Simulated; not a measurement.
**CdPd under changes of volume**

One of the cells (16.642 Å³/atom); the others are scaled copies at fixed shape and fractional positions:

```xyz
2
Lattice="3.0276 0.0000 0.0000 0.0000 3.0276 0.0000 0.0000 0.0000 3.6310" Properties=species:S:1:pos:R:3 pbc="T T T"
Cd    0.0000    0.0000    0.0000
Pd    1.5138    1.5138    1.8155
```

* Program: an electronic-structure code
* Functional: PBE
* Potentials or basis: built-in PAW
* Cutoff: 420 eV (not typed: the program's choice for these potentials)
* k mesh: 9 × 9 × 7
* Occupations: fermi-dirac, width 0.05 eV
* Spin: no spin polarisation

```tsv
volume (Å³/atom)	energy over the lowest point (meV/atom)	pressure (GPa)
15.643	84.16	16.7
15.976	53.57	12.8
16.309	30.68	9.3
16.642	14.64	6.2
16.974	4.64	3.5
17.307	0.00	1.1
17.640	?	?
```

What does the run at 17.640 Å³/atom give?

Energy over the lowest point 0.10 meV/atom; pressure -1.1 GPa.

Worked out: A Birch-Murnaghan fit of order 3 (a polynomial in V^(-2/3)) to the other rows has its minimum at 17.46 Å³/atom, just outside them, with B0 = V·E''(V) = 113 GPa and B' = 5.3 at fixed shape and positions, which overstates the stiffness. It gives 0.11 meV/atom at 17.640 Å³/atom, against the run's 0.10, and -dE/dV = -1.1 GPa, against -1.1.

Energies are extrapolated to zero smearing.

Run times: 7 timed runs behind this (PBE single point; inputs of 2 atoms) took 1.1 to 1.8 s of wall time each (median 1.3 s), on 2 threads of Arm Neoverse V1. Launch command: `dft run input.yaml --threads 2 --pin off --max-ram 5120MiB --backend cpu --events-out ev --progress --plain --runs-dir out`. The hosts were shared with other jobs. The program was a development build.
